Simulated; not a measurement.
# MgO with one F guest: a guest moving over a lattice plane, part 3 of 4

Aim: map the energy of MgO with one F guest (13 atoms in the cell, cell charge −1) over two coordinates, and find its wells, ridges and stiffness.

DFT PBE, scalar-relativistic, plane waves, PAW.

## 13. The map

32 points were computed, 70 more follow by symmetry, and 42 have no value (skipped by design, atoms too close, or no result). Energies in eV, from the lowest computed point:

| place of F13 along a2 ↓, place of F13 along a1 → | 0/12 | 1/12 | 2/12 | 3/12 | 4/12 | 5/12 | 6/12 | 7/12 | 8/12 | 9/12 | 10/12 | 11/12 |
| --- | --- | --- | --- | --- | --- | --- | --- | --- | --- | --- | --- | --- |
| 11/12 | – | – | 28.8 | 35.2 | 23.6 | 19.9 | – | 19.9 | 23.6 | 35.2 | 28.8 | – |
| 10/12 | – | 14.6 | 13.3 | 14.1 | 18.9 | – | – | – | 18.9 | 14.1 | 13.3 | 14.6 |
| 9/12 | 3.3 | 3.5 | 4.6 | 6.9 | – | – | – | – | – | 6.9 | 4.6 | 3.5 |
| 8/12 | 0.8 | 0.9 | 1.4 | 4.0 | 14.5 | – | – | – | 14.5 | 4.0 | 1.4 | 0.9 |
| 7/12 | 0.2 | 0.2 | 1.0 | 4.3 | 13.5 | 29.4 | – | 29.4 | 13.5 | 4.3 | 1.0 | 0.2 |
| 6/12 | 0.0 | 0.1 | 1.0 | 5.0 | 14.0 | 36.6 | – | 36.6 | 14.0 | 5.0 | 1.0 | 0.1 |
| 5/12 | 0.2 | 0.2 | 1.0 | 4.3 | 13.5 | 29.4 | – | 29.4 | 13.5 | 4.3 | 1.0 | 0.2 |
| 4/12 | 0.8 | 0.9 | 1.4 | 4.0 | 14.5 | – | – | – | 14.5 | 4.0 | 1.4 | 0.9 |
| 3/12 | 3.3 | 3.5 | 4.6 | 6.9 | – | – | – | – | – | 6.9 | 4.6 | 3.5 |
| 2/12 | – | 14.6 | 13.3 | 14.1 | 18.9 | – | – | – | 18.9 | 14.1 | 13.3 | 14.6 |
| 1/12 | – | – | 28.8 | 35.2 | 23.6 | 19.9 | – | 19.9 | 23.6 | 35.2 | 28.8 | – |
| 0/12 | – | – | – | – | 35.1 | 16.1 | 12.7 | 16.1 | 35.1 | – | – | – |

On the same grid, band gap on the k-mesh (eV):

```csv
"place of F13 along a2 ↓, place of F13 along a1 →",0/12,1/12,2/12,3/12,4/12,5/12,6/12,7/12,8/12,9/12,10/12,11/12
11/12,–,–,0.00,0.00,0.00,0.00,–,0.00,0.00,0.00,0.00,–
10/12,–,0.06,0.00,0.00,0.00,–,–,–,0.00,0.00,0.00,0.06
9/12,1.30,0.54,0.09,0.08,–,–,–,–,–,0.08,0.09,0.54
8/12,1.65,1.82,1.55,0.40,0.09,–,–,–,0.09,0.40,1.55,1.82
7/12,2.08,2.27,1.48,0.07,0.00,0.00,–,0.00,0.00,0.07,1.48,2.27
6/12,2.45,2.26,1.18,0.00,0.00,0.00,–,0.00,0.00,0.00,1.18,2.26
5/12,2.08,2.27,1.48,0.07,0.00,0.00,–,0.00,0.00,0.07,1.48,2.27
4/12,1.65,1.82,1.55,0.40,0.09,–,–,–,0.09,0.40,1.55,1.82
3/12,1.30,0.54,0.09,0.08,–,–,–,–,–,0.08,0.09,0.54
2/12,–,0.06,0.00,0.00,0.00,–,–,–,0.00,0.00,0.00,0.06
1/12,–,–,0.00,0.00,0.00,0.00,–,0.00,0.00,0.00,0.00,–
0/12,–,–,–,–,0.00,0.00,0.00,0.00,0.00,–,–,–
```

## 14. All atoms set free at the map's lowest point

input.yaml reads:

```yaml
crystal:
  lattice:
    - [5.633703965, 0.0, 0.0]
    - [0.0, 5.633703965, 0.0]
    - [0.0, 0.0, 5.633703965]
  atoms:
    - { symbol: Mg, position: [0.25, 0.0, 0.5] }
    - { symbol: Mg, position: [0.0, 0.5, 0.25] }
    - { symbol: Mg, position: [0.5, 0.75, 0.0] }
    - { symbol: Mg, position: [0.75, 0.0, 0.5] }
    - { symbol: Mg, position: [0.0, 0.5, 0.75] }
    - { symbol: Mg, position: [0.5, 0.25, 0.0] }
    - { symbol: O, position: [0.25, 0.5, 0.0] }
    - { symbol: O, position: [0.5, 0.0, 0.25] }
    - { symbol: O, position: [0.0, 0.75, 0.5] }
    - { symbol: O, position: [0.75, 0.5, 0.0] }
    - { symbol: O, position: [0.5, 0.0, 0.75] }
    - { symbol: O, position: [0.0, 0.25, 0.5] }
    - { symbol: F, position: [0.8750509442, 0.0, 0.0] }
total_charge: -1
basis:
  ecutwfc: 420
kpoints:
  mp_grid: { grid: [4, 4, 4] }
hamiltonian:
  xc: pbe
  pseudopotentials: { kind: paw, paw: { folder: soft_1 } }
scf:
  occupations: { method: gaussian, width: 0.05 }
output:
  forces: true
  stress: true
  eigenvalues: true
relax:
  adjacent_minimum: "off"
  f_tol: 0.03
  max_steps: 40
```

Run with:

```bash
$ dft run input.yaml --threads 4 --pin off --max-ram 8192MiB --backend cpu --events-out ev --progress --plain --runs-dir out
```

What it wrote:

```text
Warning: output.stress: scf.convergence.dr2_threshold = 1e-7 eV (the SCF's general default) is looser than the 1.3e-9 eV advised for a printed stress (1e-10 eV for each atom of the cell: 13). What an SCF threshold leaves in a stress goes as its square root, and in the free energy as the threshold itself, and one threshold admits the most on a small cell: of the crystals measured, under no hybrid functional and no lock of the moments, on runs that ended without the residual-converged pass, on stresses that held no estimate of that error, the worst erred by over 100 MPa in a component at 1e-7 eV an atom and by under 5 at 1e-10. Every solve of this run answers to scf.convergence.dr2_threshold, and the tensor of one is reported: a single SCF on the reported geometry and on this run's grids (its basis.xc_grid and basis.ecutrho_ratio typed), with scf.convergence.dr2_threshold at 1.3e-9 eV or tighter, prints it and tightens no other solve. Else set scf.convergence.dr2_threshold to 1.3e-9 eV or tighter. The threshold is an SCF's pass mark: one that does not reach it within its budget of iterations ends unconverged, or closes short of it on a stop that the run arms, and scf.convergence.dr2_threshold's page says what that costs each kind of run
Warning: RAYON_NUM_THREADS=4 ignored (pool sized by the plan → 4); use --threads N
Engine: dft, aarch64-unknown-linux-gnu
Pseudopotentials: kind: paw
Pseudopotential: Mg, paw, valence charge 10, recommended cutoff 420 eV (normal), <dir>
Pseudopotential: O, paw, valence charge 6, recommended cutoff 420 eV (normal), <dir>
Pseudopotential: F, paw, valence charge 7, recommended cutoff 420 eV (normal), <dir>
Functional definition: PBE
  parameter kappa = 0.804
  parameter beta = 0.06672455060314922
  exchange = pbe_x(kappa = kappa, mu = beta*pi^2/3)
  correlation = pbe_c(beta = beta)
Crystal: 13 atoms, lattice volume = 178.806 Å³
Basis set: ecut = 420 eV, 3431 PW (Γ), exchange–correlation on 80×80×80 points (8 copies of the dense FFT grid, shifted against one another)
Bands: 65, of which v1, the nominal top of the filled ones, is band 52 counted from 1 (51 counted from 0)
Symmetry: 4 space group operations
Space group: Pmm2 (ITA 25), of the structure as read, at distance tolerance 5.6e-5 Å
k-points: 27 of 64 (time reversal used)
Non-local potential: Mg, projectors of the file, l = 0: 3, l = 1: 2, l = 2: 1
Non-local potential: O, projectors of the file, l = 0: 2, l = 1: 2, l = 2: 1
Non-local potential: F, projectors of the file, l = 0: 2, l = 1: 2, l = 2: 1
PAW form: soft (Blöchl's): semilocal exchange-correlation on the pseudo side does not see the compensation charge
PAW one-centre angular grid: Mg, 110 points (default); XC on 64 Gauss nodes
PAW one-centre angular grid: O, 110 points (default); XC on 64 Gauss nodes
PAW one-centre angular grid: F, 110 points (default); XC on 64 Gauss nodes
Initial density: superposition of atomic densities (chi_scale 0.1, normalization cell, long waves kept (reshape's long-wave potential 0.31 eV rms))
Initial wavefunctions: pseudopotential atomic-orbital guess
Functional: x = pbe(κ = 0.804, μ = 0.2195149727645171), c = pbe(β = 0.06672455060314922)
SCF iter   1: F=—  HF=-15777.693909 eV  |F-HF|=—  |Δ(HF+E_count)|=         —  Δρ=2.59e-1  dr2=1.62e2  ethr=3.10e-3  ⟨swp⟩=6.4  Hψ=7509  notcnv=0  defer=20
preconditioner: auto → LDOS  [metal: Δε(μ)=0.015 eV  Ē_g=10.679 eV  σ=0.050 eV  W_gap=0.16  n_scr=32 (ndim 8)  ℏωp=18.4 eV  f_vac=0.039  D(μ)=10.93/eV (n_scr^D=92)  β→1.0]
SCF iter   2: F=—  HF=-15767.810110 eV  |F-HF|=—  |Δ(HF+E_count)|=    9.88e0  Δρ=7.47e-2  dr2=1.01e1  ethr=3.10e-3  ⟨swp⟩=4.0  Hψ=3986  notcnv=0  defer=180
SCF iter   3: F=—  HF=-15767.245167 eV  |F-HF|=—  |Δ(HF+E_count)|=   5.65e-1  Δρ=6.63e-2  dr2=6.08e0  ethr=3.10e-3  ⟨swp⟩=3.1  Hψ=3677  notcnv=0  defer=184
SCF iter   4: F=—  HF=-15766.514739 eV  |F-HF|=—  |Δ(HF+E_count)|=   7.30e-1  Δρ=3.81e-2  dr2=2.05e0  ethr=3.10e-3  ⟨swp⟩=3.2  Hψ=3125  notcnv=0  defer=180
SCF iter   5: F=—  HF=-15766.112860 eV  |F-HF|=—  |Δ(HF+E_count)|=   4.02e-1  Δρ=1.39e-2  dr2=3.13e-1  ethr=1.97e-3  ⟨swp⟩=2.1  Hψ=2859  notcnv=0  defer=176
SCF iter   6: F=—  HF=-15766.049143 eV  |F-HF|=—  |Δ(HF+E_count)|=   6.37e-2  Δρ=4.48e-3  dr2=4.54e-2  ethr=3.01e-4  ⟨swp⟩=2.3  Hψ=2466  notcnv=0  defer=176
SCF iter   7: F=—  HF=-15766.043369 eV  |F-HF|=—  |Δ(HF+E_count)|=   5.77e-3  Δρ=1.73e-3  dr2=9.84e-3  ethr=4.37e-5  ⟨swp⟩=2.0  Hψ=2416  notcnv=0  defer=174
SCF iter   8: F=—  HF=-15766.041382 eV  |F-HF|=—  |Δ(HF+E_count)|=   1.99e-3  Δρ=9.39e-4  dr2=1.60e-3  ethr=9.46e-6  ⟨swp⟩=2.0  Hψ=2525  notcnv=0  defer=174
SCF iter   9: F=—  HF=-15766.041348 eV  |F-HF|=—  |Δ(HF+E_count)|=   3.35e-5  Δρ=8.91e-4  dr2=1.22e-3  ethr=1.54e-6  ⟨swp⟩=2.0  Hψ=2331  notcnv=0  defer=174
SCF iter  10: F=—  HF=-15766.041118 eV  |F-HF|=—  |Δ(HF+E_count)|=   2.30e-4  Δρ=2.93e-4  dr2=1.33e-4  ethr=1.17e-6  ⟨swp⟩=2.0  Hψ=2148  notcnv=0  defer=174
SCF iter  11: F=-15766.041093 eV  HF=-15766.041098 eV  |F-HF|=4.59e-6  |Δ(HF+E_count)|=   2.08e-5  Δρ=6.32e-5  dr2=6.29e-6  ethr=2.16e-8  ⟨swp⟩=11.2  Hψ=9563  notcnv=0
SCF 1 converged in 11 iterations: F = -15766.041093 eV  dr2 = 6.29e-6
relax step   1: F+E_penalty+E_count = -15766.04109300 eV  Δ(F+E_penalty+E_count) = +0.000e0 eV  max|allowed force component| = 1.293e0 eV/Å  Δτ_max = 0.0000 Å  (11 SCF iters, dr2 threshold 2.25e-5 eV, accepted)
Initial density: handed on by an earlier stage of this run
Initial wavefunctions: those handed on with the density
iter 1 solved again at ethr=3.90e-4 eV; its pass at ethr=3.10e-3 eV (dr2=4.05e-1 eV) is discarded
SCF iter   1: F=—  HF=-15766.563629 eV  |F-HF|=—  |Δ(HF+E_count)|=         —  Δρ=2.02e-2  dr2=4.05e-1  ethr=3.90e-4  ⟨swp⟩=1.4  Hψ=6422  notcnv=0  defer=180
preconditioner: auto → Resta (q_TF=auto, 2.493 Å⁻¹)  ε∞=3.2  [insulator: Δε(μ)=2.814 eV  Ē_g=13.947 eV  σ=0.050 eV  W_gap=1.00  n_scr=32 (ndim 8)  ℏωp=20.8 eV  f_vac=0.123  D(μ)=0.00/eV (n_scr^D=0)  ε∞_Penn≈3.2]
SCF iter   2: F=—  HF=-15766.459767 eV  |F-HF|=—  |Δ(HF+E_count)|=   1.04e-1  Δρ=8.93e-3  dr2=7.44e-2  ethr=3.89e-4  ⟨swp⟩=2.1  Hψ=2481  notcnv=0  defer=180
SCF iter   3: F=—  HF=-15766.444408 eV  |F-HF|=—  |Δ(HF+E_count)|=   1.54e-2  Δρ=3.88e-3  dr2=1.52e-2  ethr=7.16e-5  ⟨swp⟩=2.1  Hψ=2939  notcnv=0  defer=189
SCF iter   4: F=—  HF=-15766.442423 eV  |F-HF|=—  |Δ(HF+E_count)|=   1.98e-3  Δρ=8.96e-4  dr2=6.56e-4  ethr=1.46e-5  ⟨swp⟩=2.0  Hψ=2459  notcnv=0  defer=189
SCF iter   5: F=—  HF=-15766.442598 eV  |F-HF|=—  |Δ(HF+E_count)|=   1.75e-4  Δρ=3.02e-4  dr2=1.35e-4  ethr=6.31e-7  ⟨swp⟩=2.0  Hψ=2290  notcnv=0  defer=189
SCF iter   6: F=-15766.442585 eV  HF=-15766.442581 eV  |F-HF|=4.58e-6  |Δ(HF+E_count)|=   1.79e-5  Δρ=9.33e-5  dr2=1.86e-5  ethr=9.62e-8  ⟨swp⟩=9.2  Hψ=7847  notcnv=0
SCF 2 converged in 6 iterations: F = -15766.442585 eV  dr2 = 1.86e-5
relax step   2: F+E_penalty+E_count = -15766.44258509 eV  Δ(F+E_penalty+E_count) = -4.015e-1 eV  max|allowed force component| = 3.688e-1 eV/Å  Δτ_max = 0.1947 Å  (6 SCF iters, dr2 threshold 1.00e-4 eV, accepted)
SCF iter   1: F=—  HF=-15766.462745 eV  |F-HF|=—  |Δ(HF+E_count)|=         —  Δρ=3.41e-3  dr2=1.05e-2  ethr=1.48e-4  ⟨swp⟩=3.1  Hψ=3255  notcnv=0  defer=189
preconditioner: auto → Resta (q_TF=auto, 2.493 Å⁻¹)  ε∞=3.2  [insulator: Δε(μ)=3.081 eV  Ē_g=13.990 eV  σ=0.050 eV  W_gap=1.00  n_scr=32 (ndim 8)  ℏωp=20.8 eV  f_vac=0.119  D(μ)=0.00/eV (n_scr^D=0)  ε∞_Penn≈3.2]
SCF iter   2: F=—  HF=-15766.460578 eV  |F-HF|=—  |Δ(HF+E_count)|=   2.17e-3  Δρ=1.62e-3  dr2=2.26e-3  ethr=1.01e-5  ⟨swp⟩=2.0  Hψ=2777  notcnv=0  defer=189
SCF iter   3: F=—  HF=-15766.460210 eV  |F-HF|=—  |Δ(HF+E_count)|=   3.68e-4  Δρ=6.31e-4  dr2=4.61e-4  ethr=2.17e-6  ⟨swp⟩=2.0  Hψ=2322  notcnv=0  defer=189
SCF iter   4: F=—  HF=-15766.460137 eV  |F-HF|=—  |Δ(HF+E_count)|=   7.36e-5  Δρ=1.67e-4  dr2=2.37e-5  ethr=4.43e-7  ⟨swp⟩=2.0  Hψ=2322  notcnv=0  defer=189
SCF iter   5: F=-15766.460150 eV  HF=-15766.460150 eV  |F-HF|=2.85e-7  |Δ(HF+E_count)|=   1.30e-5  Δρ=3.17e-5  dr2=1.89e-6  ethr=8.17e-9  ⟨swp⟩=11.3  Hψ=7987  notcnv=0
SCF 3 converged in 5 iterations: F = -15766.460150 eV  dr2 = 1.89e-6
relax step   3: F+E_penalty+E_count = -15766.46015019 eV  Δ(F+E_penalty+E_count) = -1.757e-2 eV  max|allowed force component| = 1.738e-1 eV/Å  Δτ_max = 0.0326 Å  (5 SCF iters, dr2 threshold 8.50e-6 eV, accepted)
[... 7 lines left out ...]
relax step   4: F+E_penalty+E_count = -15766.46540936 eV  Δ(F+E_penalty+E_count) = -5.259e-3 eV  max|allowed force component| = 1.113e-1 eV/Å  Δτ_max = 0.0121 Å  (5 SCF iters, dr2 threshold 2.46e-6 eV, accepted)
[... 9 lines left out ...]
relax step   5: F+E_penalty+E_count = -15766.47986164 eV  Δ(F+E_penalty+E_count) = -1.445e-2 eV  max|allowed force component| = 1.631e-1 eV/Å  Δτ_max = 0.0816 Å  (7 SCF iters, dr2 threshold 2.75e-6 eV, accepted)
[... 7 lines left out ...]
relax step   6: F+E_penalty+E_count = -15766.48726010 eV  Δ(F+E_penalty+E_count) = -7.398e-3 eV  max|allowed force component| = 1.149e-1 eV/Å  Δτ_max = 0.0350 Å  (5 SCF iters, dr2 threshold 1.09e-5 eV, accepted)
[... 8 lines left out ...]
relax step   7: F+E_penalty+E_count = -15766.49894650 eV  Δ(F+E_penalty+E_count) = -1.169e-2 eV  max|allowed force component| = 6.178e-2 eV/Å  Δτ_max = 0.0895 Å  (6 SCF iters, dr2 threshold 6.56e-6 eV, accepted)
[... 8 lines left out ...]
relax step   8: F+E_penalty+E_count = -15766.50033333 eV  Δ(F+E_penalty+E_count) = -1.387e-3 eV  max|allowed force component| = 9.863e-3 eV/Å  Δτ_max = 0.0328 Å  (6 SCF iters, dr2 threshold 1.10e-6 eV, accepted)
iter 1 solved again at ethr=3.40e-10 eV; its pass at ethr=3.10e-3 eV (dr2=3.54e-7 eV) is discarded
SCF iter   1: F=—  HF=-15766.500603 eV  |F-HF|=—  |Δ(HF+E_count)|=         —  Δρ=1.68e-5  dr2=3.54e-7  ethr=3.40e-10  ⟨swp⟩=1.0  Hψ=4266  notcnv=0
preconditioner: auto → Resta (q_TF=auto, 2.493 Å⁻¹)  ε∞=3.2  [insulator: Δε(μ)=3.012 eV  Ē_g=14.021 eV  σ=0.050 eV  W_gap=1.00  n_scr=32 (ndim 8)  ℏωp=20.8 eV  f_vac=0.135  D(μ)=0.00/eV (n_scr^D=0)  ε∞_Penn≈3.2]
SCF iter   2: F=—  HF=-15766.500334 eV  |F-HF|=—  |Δ(HF+E_count)|=   2.69e-4  Δρ=5.78e-6  dr2=5.16e-8  ethr=9.62e-11  ⟨swp⟩=3.0  Hψ=7509  notcnv=0
SCF iter   3: F=-15766.500334 eV  HF=-15766.500334 eV  |F-HF|=1.41e-8  |Δ(HF+E_count)|=   5.71e-9  Δρ=2.80e-6  dr2=1.56e-8  ethr=4.96e-11  ⟨swp⟩=3.0  Hψ=5495  notcnv=0
SCF 9 converged in 3 iterations: F = -15766.500334 eV  dr2 = 1.56e-8
relax step   9: F+E_penalty+E_count = -15766.50033352 eV  Δ(F+E_penalty+E_count) = -1.911e-7 eV  max|allowed force component| = 1.001e-2 eV/Å  Δτ_max = 0.0000 Å  (3 SCF iters, accepted)
SCF converged after 3 iterations
Free energy (F): -15766.500334 eV
Harris-Foulkes:  -15766.500334 eV  (|F-HF|=1.41e-8)
Internal energy: -15766.500334 eV  (E = F + TS)
E sigma→0 (E₀):  -15766.500334 eV
Fermi energy:    4.849600 eV
--- Per-component energies (eV) ---
  E_band       = -2218.307648
  E_kinetic    = 1655.294371
  E_local      = -13924.267887  (includes V_loc(G=0)·N_el)
  E_nonlocal   = 1570.899670
  E_hartree    = 4970.134480
  E_xc         = -682.857913
  E_vxc        = -874.295364  (∫ρ·V_xc dr)
  E_paw        = -2984.501053  (= ΣΔE_a)
  E_vpaw       = -586.212158  (= ΣTr[D̂ρ^β])
  E_aug_tail   = 0.004615  (compensation charges beyond the density's cutoff)
  E_ewald      = -6371.206617
  E_smearing   = -0.000000  (= −TS)
  E_closure    = 0.000000  (closes the sum)
  E_deformation_potential = -11.962851  (in the stress; not in F)
  Σ components = -15766.500334   (vs F -15766.500334, Δ=0.00e0)
--- Forces (eV/Å), atoms counted from 1 ---
  atom   1  Mg    -0.00262268     0.00000000     0.00000000
  atom   2  Mg    -0.00306615     0.00000000    -0.00104221
  atom   3  Mg     0.00999031     0.00439117     0.00000000
  atom   4  Mg     0.00471069     0.00000000     0.00000000
  atom   5  Mg    -0.00306615     0.00000000     0.00104221
  atom   6  Mg     0.00999031    -0.00439117     0.00000000
  atom   7  O      0.00115818     0.00000000     0.00000000
  atom   8  O     -0.00640281     0.00000000     0.00459959
  atom   9  O      0.00014175    -0.00213671     0.00000000
  atom  10  O     -0.00143660     0.00000000     0.00000000
  atom  11  O     -0.00640281     0.00000000    -0.00459959
  atom  12  O      0.00014175     0.00213671     0.00000000
  atom  13  F     -0.00342866     0.00000000     0.00000000
  max |Σ_I F_I| component: 2.93e-4 eV/Å
--- Stress (GPa, compression-positive) ---
       -3.680044       0.000000       0.000000
        0.000000      -3.365555       0.000000
        0.000000       0.000000      -2.736663
  P = ⅓ Tr σ = -3.2608 GPa (-32.608 kbar)
--- Band table (eV; the first three rows and the last of 27) ---
  k-point 0: bands = ["-69.2184", "-69.1174", "-69.1109", "-68.9197", "-68.9123", "-68.7596", "-36.0111", "-35.9904", "-35.9347", "-35.9063", "-35.8982", "-35.8915", "-35.8879", "-35.8702", "-35.7914", "-35.7164", "-35.7040", "-35.6897", "-35.6760", "-35.6706", "-35.5973", "-35.5502", "-35.5312", "-35.4812", "-16.3989", "-12.8649", "-12.4517", "-12.3510", "-12.1231", "-11.8909", "-11.8863", "-0.1228", "-0.0612", "0.4544", "0.5209", "0.5384", "0.6630", "1.5988", "1.6526", "1.7426", "1.9493", "2.1460", "2.1661", "2.4654", "2.5975", "2.6486", "2.9049", "2.9662", "2.9829", "3.1246", "3.2767", "3.3435", "6.3556", "10.3255", "11.3005", "11.3381", "11.4229", "12.4887", "12.6970", "12.7466", "13.0750", "13.1717", "13.7618", "13.8672", "14.0317"]
  k-point 1: bands = ["-69.2184", "-69.1165", "-69.1118", "-68.9197", "-68.9123", "-68.7596", "-36.0111", "-35.9904", "-35.9347", "-35.9042", "-35.8968", "-35.8928", "-35.8894", "-35.8598", "-35.8028", "-35.7164", "-35.7040", "-35.6897", "-35.6760", "-35.6706", "-35.5973", "-35.5502", "-35.5312", "-35.4812", "-16.3974", "-12.8181", "-12.4940", "-12.3011", "-12.1228", "-11.9654", "-11.8833", "-0.0874", "-0.0037", "0.4176", "0.5446", "0.6493", "0.9466", "1.3430", "1.6648", "1.9109", "1.9468", "2.1322", "2.1911", "2.3997", "2.4567", "2.7384", "2.7632", "2.8444", "2.9866", "3.0103", "3.1015", "3.2760", "6.9751", "9.7793", "11.1207", "11.2606", "11.4688", "12.1159", "12.8261", "12.9848", "13.3522", "13.4354", "13.6918", "13.7029", "14.2980"]
  k-point 2: bands = ["-69.2184", "-69.1151", "-69.1132", "-68.9197", "-68.9123", "-68.7596", "-36.0111", "-35.9903", "-35.9347", "-35.9018", "-35.8946", "-35.8939", "-35.8922", "-35.8394", "-35.8239", "-35.7164", "-35.7040", "-35.6896", "-35.6761", "-35.6706", "-35.5973", "-35.5502", "-35.5312", "-35.4812", "-16.3959", "-12.7492", "-12.5623", "-12.1996", "-12.1225", "-12.0842", "-11.8835", "-0.0988", "0.0413", "0.3807", "0.5645", "0.9911", "1.3577", "1.4600", "1.5016", "1.8328", "1.8928", "1.9683", "2.0946", "2.1120", "2.4074", "2.5172", "2.7905", "2.8019", "2.9887", "3.0287", "3.0586", "3.2745", "7.9180", "8.8533", "10.9476", "11.3928", "11.5333", "12.0315", "12.2327", "13.0042", "13.4577", "13.8337", "14.1097", "14.3672", "14.3777"]
  k-point 26: bands = ["-69.2184", "-69.1151", "-69.1132", "-68.9180", "-68.9140", "-68.7597", "-36.0110", "-35.9903", "-35.9314", "-35.9017", "-35.8946", "-35.8937", "-35.8922", "-35.8395", "-35.8240", "-35.7145", "-35.7059", "-35.6789", "-35.6752", "-35.6567", "-35.6232", "-35.5503", "-35.5312", "-35.4849", "-16.3903", "-12.4616", "-12.3898", "-12.3662", "-12.2493", "-12.1201", "-12.0918", "0.6447", "0.7716", "0.7911", "0.9746", "1.0457", "1.0981", "1.1574", "1.2349", "1.9373", "2.0036", "2.0312", "2.0964", "2.1223", "2.1634", "2.2985", "2.3161", "2.4890", "2.5078", "2.5826", "2.8011", "2.9677", "9.3839", "10.3184", "10.4916", "10.5063", "11.1577", "11.2049", "11.3408", "11.7392", "14.9796", "14.9896", "15.0747", "15.2825", "15.4562"]
--- Relaxed structure (9 steps of the walk, 9 accepted, 0 SCFs on fresh bases) ---
  F+E_penalty+E_count = -15766.50033352 eV   max|allowed force component| = 1.001e-2 eV/Å
  atoms:
    - { symbol: Mg, position: [0.22841682229685642, -7.994046283137559e-20, 0.5] }
    - { symbol: Mg, position: [0.00993652813738248, 0.5, 0.244024665557203] }
    - { symbol: Mg, position: [0.5296316360801133, 0.7626460309749874, -1.184303153057416e-20] }
    - { symbol: Mg, position: [0.7386443339853435, -7.994046283137559e-20, 0.5] }
    - { symbol: Mg, position: [0.00993652813738248, 0.5, 0.755975334442797] }
    - { symbol: Mg, position: [0.5296316360801133, 0.23735396902501282, -1.184303153057416e-20] }
    - { symbol: O, position: [0.2705103519185725, 0.5, -1.184303153057416e-20] }
    - { symbol: O, position: [0.4754465566626691, -7.994046283137563e-20, 0.25836445762492877] }
    - { symbol: O, position: [-0.011541924292813682, 0.7444689696598696, 0.5] }
    - { symbol: O, position: [0.7596913240644692, 0.5, -1.184303153057416e-20] }
    - { symbol: O, position: [0.4754465566626691, -7.994046283137563e-20, 0.7416355423750716] }
    - { symbol: O, position: [-0.011541924292813682, 0.2555310303401304, 0.5] }
    - { symbol: F, position: [0.870842518760056, -7.994046283137559e-20, -1.184303153057416e-20] }
```

Wall time 75 s (4 threads of Arm Neoverse V1, shared host); peak memory 0.63 GiB.

The steps of the relaxation:

```csv
step,E - E(step 1) (eV/cell),largest force component (eV/Å)
1,0.0000,1.2932
2,-0.4015,0.3688
3,-0.4191,0.1738
4,-0.4243,0.1113
5,-0.4388,0.1631
6,-0.4462,0.1149
7,-0.4579,0.0618
8,-0.4592,0.0099
9,-0.4592,0.0100
```

Step 1 is the start.

[end of part 3 of 4]
